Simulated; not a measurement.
# C11H14HfO: a spread of methods and bases, part 2 of 2

Gaussian basis; the settings change from run to run. The steps go on from the part before.

### 8 r2SCANh/def2-SVPD

Options: high accuracy.

in.yaml reads:

```yaml
crystal:
  periodic: [false, false, false]
  atoms:
    - {symbol: C, position_ang: [-1.504087, -1.786621, 0.120342]}
    - {symbol: Hf, position_ang: [-0.210695, 0.068363, 0.332402]}
    - {symbol: O, position_ang: [-0.945445, 0.723374, 2.043929]}
    - {symbol: C, position_ang: [-1.703710, 0.592940, -1.663987]}
    - {symbol: C, position_ang: [-2.024376, 1.530134, -0.659576]}
    - {symbol: C, position_ang: [-0.905552, 2.364529, -0.468050]}
    - {symbol: C, position_ang: [0.111683, 1.938598, -1.346812]}
    - {symbol: C, position_ang: [-0.384681, 0.843736, -2.090334]}
    - {symbol: C, position_ang: [1.933236, -0.151822, 1.694650]}
    - {symbol: C, position_ang: [2.293204, 0.318498, 0.415378]}
    - {symbol: C, position_ang: [2.039844, -0.718947, -0.514601]}
    - {symbol: C, position_ang: [1.502630, -1.811015, 0.189248]}
    - {symbol: C, position_ang: [1.431274, -1.458296, 1.555518]}
    - {symbol: H, position_ang: [-1.368796, -2.334282, -0.818724]}
    - {symbol: H, position_ang: [-2.561571, -1.508196, 0.183941]}
    - {symbol: H, position_ang: [-1.304033, -2.490895, 0.935401]}
    - {symbol: H, position_ang: [-0.687931, 0.463832, 2.926670]}
    - {symbol: H, position_ang: [-2.350782, -0.187394, -2.032434]}
    - {symbol: H, position_ang: [-2.946819, 1.573403, -0.100445]}
    - {symbol: H, position_ang: [-0.828099, 3.160008, 0.257825]}
    - {symbol: H, position_ang: [1.090058, 2.383587, -1.448223]}
    - {symbol: H, position_ang: [0.150398, 0.295510, -2.851587]}
    - {symbol: H, position_ang: [2.000331, 0.412696, 2.612873]}
    - {symbol: H, position_ang: [2.721035, 1.284390, 0.193493]}
    - {symbol: H, position_ang: [2.225997, -0.676440, -1.577097]}
    - {symbol: H, position_ang: [1.185332, -2.749573, -0.237748]}
    - {symbol: H, position_ang: [1.041527, -2.080109, 2.347930]}
basis:
  gaussian: {orbitals: def2-SVPD}
hamiltonian: {xc: {name: r2SCANh}}
accuracy: high
output: {forces: true}
```

On the command line:

```sh
dft run in.yaml --threads 11 --pin off --events-out ev --progress --plain --max-ram 174080MiB --backend cuda --devices 0, --max-vram 75GiB
```

The log of the run, cut to the lines that bear on the results:

```text
Functional definition: r2SCANh
  name "r2SCANh"
  cite "Bursch, Neugebauer, Ehlert & Grimme, J. Chem. Phys. 156, 134105 (2022) doi:10.1063/5.0086040"
  cite "Furness, Kaplan, Ning, Perdew & Sun, J. Phys. Chem. Lett. 11, 8208 (2020) doi:10.1021/acs.jpclett.0c02405"
  cite "Furness, Kaplan, Ning, Perdew & Sun, J. Phys. Chem. Lett. 11, 9248 (2020) doi:10.1021/acs.jpclett.0c03077"
  parent r2scan
[...]
7859 factors; integrals over basis functions are off by at most 2.1e-8 eV
[...]
mean field -14974.56635889 eV, -550.3051635635 hartree, gradient 9.1e-8 eV, S^2 0.000000; 0 other end points of the search recorded, 0 dependent functions left out
[...]
reference -14974.56636105 eV, -550.3051636431 hartree; 50, 50 occupied and 340, 340 virtual orbitals, 7859 factors
Total energy: -14974.56636105 eV, -550.3051636431 hartree
[...]
Atom 17 at    -2.350782    -0.187394    -2.032434 Å, force    -0.155461    -0.189846    -0.089350 eV/Å
Atom 18 at    -2.946819     1.573403    -0.100445 Å, force    -0.220777     0.008928     0.137811 eV/Å
Atom 19 at    -0.828099     3.160008     0.257825 Å, force     0.018667     0.191481     0.177845 eV/Å
Atom 20 at     1.090058     2.383587    -1.448223 Å, force     0.239395     0.103477    -0.022588 eV/Å
Atom 21 at     0.150398     0.295510    -2.851587 Å, force     0.129249    -0.134062    -0.180127 eV/Å
Atom 22 at     2.000331     0.412696     2.612873 Å, force     0.014284     0.137420     0.221536 eV/Å
Atom 23 at     2.721035     1.284390     0.193493 Å, force     0.100154     0.234838    -0.053942 eV/Å
Atom 24 at     2.225997    -0.676440    -1.577097 Å, force     0.042933     0.011592    -0.259807 eV/Å
Atom 25 at     1.185332    -2.749573    -0.237748 Å, force    -0.077799    -0.230294    -0.103040 eV/Å
Atom 26 at     1.041527    -2.080109     2.347930 Å, force    -0.098454    -0.146264     0.190974 eV/Å
Dipole moment:     0.385824     0.058237    -0.002558 e Å
```

Run time: 13 s. Hardware: 1 × H100 with 11 threads of AMD EPYC 7R13, shared host; peak host memory 2.1 GiB.

Largest force 0.264 eV/Å, dipole 1.87 D.

### 9 r2SCAN0/def2-mTZVPP

Set apart from the defaults: atoms shaken by 0.08 Å, relativity set to scalar.

in.yaml reads:

```yaml
crystal:
  periodic: [false, false, false]
  atoms:
    - {symbol: C, position_ang: [-1.644811, -1.638327, 0.057863]}
    - {symbol: Hf, position_ang: [-0.128711, 0.152759, 0.259874]}
    - {symbol: O, position_ang: [-0.919984, 0.793919, 2.115401]}
    - {symbol: C, position_ang: [-1.636269, 0.570979, -1.771381]}
    - {symbol: C, position_ang: [-1.928991, 1.425704, -0.688344]}
    - {symbol: C, position_ang: [-0.927507, 2.468501, -0.512041]}
    - {symbol: C, position_ang: [-0.015525, 2.009690, -1.345533]}
    - {symbol: C, position_ang: [-0.505404, 0.831085, -1.947050]}
    - {symbol: C, position_ang: [1.886051, -0.148737, 1.747696]}
    - {symbol: C, position_ang: [2.176805, 0.378239, 0.370842]}
    - {symbol: C, position_ang: [2.113223, -0.636766, -0.453273]}
    - {symbol: C, position_ang: [1.444603, -1.953607, 0.090228]}
    - {symbol: C, position_ang: [1.452368, -1.446490, 1.572757]}
    - {symbol: H, position_ang: [-1.328411, -2.397104, -0.791979]}
    - {symbol: H, position_ang: [-2.421088, -1.524688, 0.244913]}
    - {symbol: H, position_ang: [-1.163982, -2.399747, 1.037059]}
    - {symbol: H, position_ang: [-0.741530, 0.406344, 2.926535]}
    - {symbol: H, position_ang: [-2.399213, -0.255482, -2.010528]}
    - {symbol: H, position_ang: [-3.070820, 1.559865, -0.157049]}
    - {symbol: H, position_ang: [-0.864342, 3.314723, 0.151179]}
    - {symbol: H, position_ang: [1.152261, 2.320084, -1.428500]}
    - {symbol: H, position_ang: [0.066465, 0.171196, -2.933251]}
    - {symbol: H, position_ang: [1.831732, 0.305296, 2.547095]}
    - {symbol: H, position_ang: [2.712141, 1.330470, 0.234401]}
    - {symbol: H, position_ang: [2.172435, -0.620762, -1.776228]}
    - {symbol: H, position_ang: [1.193480, -2.899947, -0.263015]}
    - {symbol: H, position_ang: [0.970933, -2.126055, 2.280231]}
basis:
  gaussian: {orbitals: def2-mTZVPP}
hamiltonian: {xc: {name: r2SCAN0}, pseudopotentials: {relativity: scalar}}
output: {forces: true}
```

The command is unchanged.

The log of the run, cut to the lines that bear on the results:

```text
Functional definition: r2SCAN0
  name "r2SCAN0"
  cite "Bursch, Neugebauer, Ehlert & Grimme, J. Chem. Phys. 156, 134105 (2022) doi:10.1063/5.0086040"
  cite "Furness, Kaplan, Ning, Perdew & Sun, J. Phys. Chem. Lett. 11, 8208 (2020) doi:10.1021/acs.jpclett.0c02405"
  cite "Furness, Kaplan, Ning, Perdew & Sun, J. Phys. Chem. Lett. 11, 9248 (2020) doi:10.1021/acs.jpclett.0c03077"
  parent r2scan
[...]
3219 factors; integrals over basis functions are off by at most 1.3e-3 eV
[...]
mean field -14980.81805402 eV, -550.5349091220 hartree, gradient 4.6e-5 eV, S^2 0.000000; 0 other end points of the search recorded, 0 dependent functions left out
[...]
reference -14980.81806629 eV, -550.5349095730 hartree; 50, 50 occupied and 289, 289 virtual orbitals, 3219 factors
Total energy: -14980.81806629 eV, -550.5349095730 hartree
Relativity: scalar
[...]
Atom 17 at    -2.399213    -0.255482    -2.010528 Å, force     1.939421     1.544631    -0.079639 eV/Å
Atom 18 at    -3.070820     1.559865    -0.157049 Å, force     3.632521    -0.686136    -1.581381 eV/Å
Atom 19 at    -0.864342     3.314723     0.151179 Å, force    -0.306265    -0.292174     0.139053 eV/Å
Atom 20 at     1.152261     2.320084    -1.428500 Å, force    -3.310145    -0.523161    -0.077844 eV/Å
Atom 21 at     0.066465     0.171196    -2.933251 Å, force    -0.992463     2.355677     3.242191 eV/Å
Atom 22 at     1.831732     0.305296     2.547095 Å, force    -0.261082     4.794982     7.785959 eV/Å
Atom 23 at     2.712141     1.330470     0.234401 Å, force    -0.627281    -0.656649    -0.172597 eV/Å
Atom 24 at     2.172435    -0.620762    -1.776228 Å, force     0.232881     0.416277     4.535525 eV/Å
Atom 25 at     1.193480    -2.899947    -0.263015 Å, force    -0.258619    -0.994536    -0.788927 eV/Å
Atom 26 at     0.970933    -2.126055     2.280231 Å, force     0.448526     0.650601     0.262606 eV/Å
Dipole moment:     0.422064     0.074121    -0.204523 e Å
```

Run time: 4.6 s. Hardware: 1 × H100 with 11 threads of AMD EPYC 7R13, shared host.

Largest force 27.799 eV/Å, dipole 2.28 D.

### 10 PBE-QIDH/x2c-TZVPPall

Set apart from the defaults: charge +1, multiplicity 2.

in.yaml reads:

```yaml
crystal:
  periodic: [false, false, false]
  atoms:
    - {symbol: C, position_ang: [-1.504087, -1.786621, 0.120342]}
    - {symbol: Hf, position_ang: [-0.210695, 0.068363, 0.332402]}
    - {symbol: O, position_ang: [-0.945445, 0.723374, 2.043929]}
    - {symbol: C, position_ang: [-1.703710, 0.592940, -1.663987]}
    - {symbol: C, position_ang: [-2.024376, 1.530134, -0.659576]}
    - {symbol: C, position_ang: [-0.905552, 2.364529, -0.468050]}
    - {symbol: C, position_ang: [0.111683, 1.938598, -1.346812]}
    - {symbol: C, position_ang: [-0.384681, 0.843736, -2.090334]}
    - {symbol: C, position_ang: [1.933236, -0.151822, 1.694650]}
    - {symbol: C, position_ang: [2.293204, 0.318498, 0.415378]}
    - {symbol: C, position_ang: [2.039844, -0.718947, -0.514601]}
    - {symbol: C, position_ang: [1.502630, -1.811015, 0.189248]}
    - {symbol: C, position_ang: [1.431274, -1.458296, 1.555518]}
    - {symbol: H, position_ang: [-1.368796, -2.334282, -0.818724]}
    - {symbol: H, position_ang: [-2.561571, -1.508196, 0.183941]}
    - {symbol: H, position_ang: [-1.304033, -2.490895, 0.935401]}
    - {symbol: H, position_ang: [-0.687931, 0.463832, 2.926670]}
    - {symbol: H, position_ang: [-2.350782, -0.187394, -2.032434]}
    - {symbol: H, position_ang: [-2.946819, 1.573403, -0.100445]}
    - {symbol: H, position_ang: [-0.828099, 3.160008, 0.257825]}
    - {symbol: H, position_ang: [1.090058, 2.383587, -1.448223]}
    - {symbol: H, position_ang: [0.150398, 0.295510, -2.851587]}
    - {symbol: H, position_ang: [2.000331, 0.412696, 2.612873]}
    - {symbol: H, position_ang: [2.721035, 1.284390, 0.193493]}
    - {symbol: H, position_ang: [2.225997, -0.676440, -1.577097]}
    - {symbol: H, position_ang: [1.185332, -2.749573, -0.237748]}
    - {symbol: H, position_ang: [1.041527, -2.080109, 2.347930]}
basis:
  gaussian: {orbitals: x2c-TZVPPall}
total_charge: 1
magnetization: {spin_polarized: true, initial_magnetization: 1}
hamiltonian: {xc: {name: PBE-QIDH}}
output: {forces: true}
```

Launched as before.

The log of the run, cut to the lines that bear on the results:

```text
Functional definition: PBE-QIDH
  name "PBE-QIDH"
  cite "Brémond, Sancho-García, Pérez-Jiménez & Adamo, J. Chem. Phys. 141, 031101 (2014) doi:10.1063/1.4890314"
  cite "Perdew, Burke & Ernzerhof, Phys. Rev. Lett. 77, 3865 (1996) doi:10.1103/PhysRevLett.77.3865"
[...]
4177 factors; integrals over basis functions are off by at most 1.1e-3 eV
[...]
mean field -423950.27796742 eV, -15579.8853514831 hartree, gradient 5.0e-6 eV, S^2 0.801847; 6 other end points of the search recorded, 0 dependent functions left out
35 core orbitals not correlated: weight in the atoms' cores, before any rotation towards them, 1.000 or more for the frozen orbitals, at most 0.000 for the correlated occupied ones
reference -423950.27798791 eV, -15579.8853522362 hartree; 45, 44 occupied and 585, 586 virtual orbitals, 4177 factors
second order -78.36851644 eV of doubles, -0.00000000 eV of singles
[...]
Atom 17 at    -2.350782    -0.187394    -2.032434 Å, force     0.096069     0.157160     0.033092 eV/Å
Atom 18 at    -2.946819     1.573403    -0.100445 Å, force     0.061792     0.055551    -0.120787 eV/Å
Atom 19 at    -0.828099     3.160008     0.257825 Å, force    -0.028751    -0.103149    -0.152254 eV/Å
Atom 20 at     1.090058     2.383587    -1.448223 Å, force    -0.216396     0.041230    -0.089258 eV/Å
Atom 21 at     0.150398     0.295510    -2.851587 Å, force    -0.151699     0.168210     0.015183 eV/Å
Atom 22 at     2.000331     0.412696     2.612873 Å, force     0.038362    -0.112703    -0.147763 eV/Å
Atom 23 at     2.721035     1.284390     0.193493 Å, force     0.046508    -0.190436     0.067350 eV/Å
Atom 24 at     2.225997    -0.676440    -1.577097 Å, force     0.143840    -0.081981     0.181569 eV/Å
Atom 25 at     1.185332    -2.749573    -0.237748 Å, force     0.087237     0.141026     0.081160 eV/Å
Atom 26 at     1.041527    -2.080109     2.347930 Å, force     0.113858     0.050390    -0.092004 eV/Å
Dipole moment:     0.455146     0.218709    -0.243175 e Å
```

Wall time 32 s (1 × H100 with 11 threads of AMD EPYC 7R13, shared host); peak host memory 11 GiB.

Largest force 2.216 eV/Å, ⟨S²⟩ 0.802.

### 11 The runs in one table

```tsv
level	charge	multiplicity	geometry	functions	energy (eV)	time
revPBE/ANO-RCC-VTZP	0	1	relaxed	660	-424057.602	15 s
B97/def2-SVP	0	1	relaxed	270	-14982.892	8.5 s
B97/def2-TZVP	0	1	relaxed	496	-14992.655	13 s
BHLYP/def2-TZVP	0	1	relaxed	496	-14991.415	11 s
r2SCAN/def2-SVP	-1	2	relaxed	270	-14974.081	20 s
B3LYP/def2-TZVPD	-1	2	scaled, point charge	616	-15006.457	42 s
r2SCANh/def2-SVPD	0	1	relaxed	390	-14974.566	13 s
r2SCAN0/def2-mTZVPP	0	1	shaken	339	-14980.818	4.6 s
PBE-QIDH/x2c-TZVPPall	1	2	relaxed	665	-423976.401	32 s
```

### 12 Outcome

The summary covers parts 1 to 2.

```
                                         quantity                       value
                                             runs                           9
                                         quickest  r2SCAN0/def2-mTZVPP, 4.6 s
                                          slowest      B3LYP/def2-TZVPD, 42 s
spread of total energies, same state and geometry                 409083.0 eV
                  dipole, same state and geometry              1.82 to 1.88 D
```

What this shows: B3LYP/def2-TZVPD took 9 times as long as r2SCAN0/def2-mTZVPP. The jobs differ in tasks and options as well as level. The totals spread over 409083 eV; they can't be compared across methods or bases. Some of these runs are scalar-relativistic and others not, which shifts the totals of all-electron atoms past neon by several eV an atom and more; core potentials, where a basis has them, take the core out of the total altogether. At the PBE0-D4/def2-TZVP geometry and in the same state, the sound runs without point charges leave forces up to 0.53 eV/Å (revPBE/ANO-RCC-VTZP), against 27.8 eV/Å where the atoms were moved. At that geometry and state the dipole changes by 3 % between the lowest and highest value.
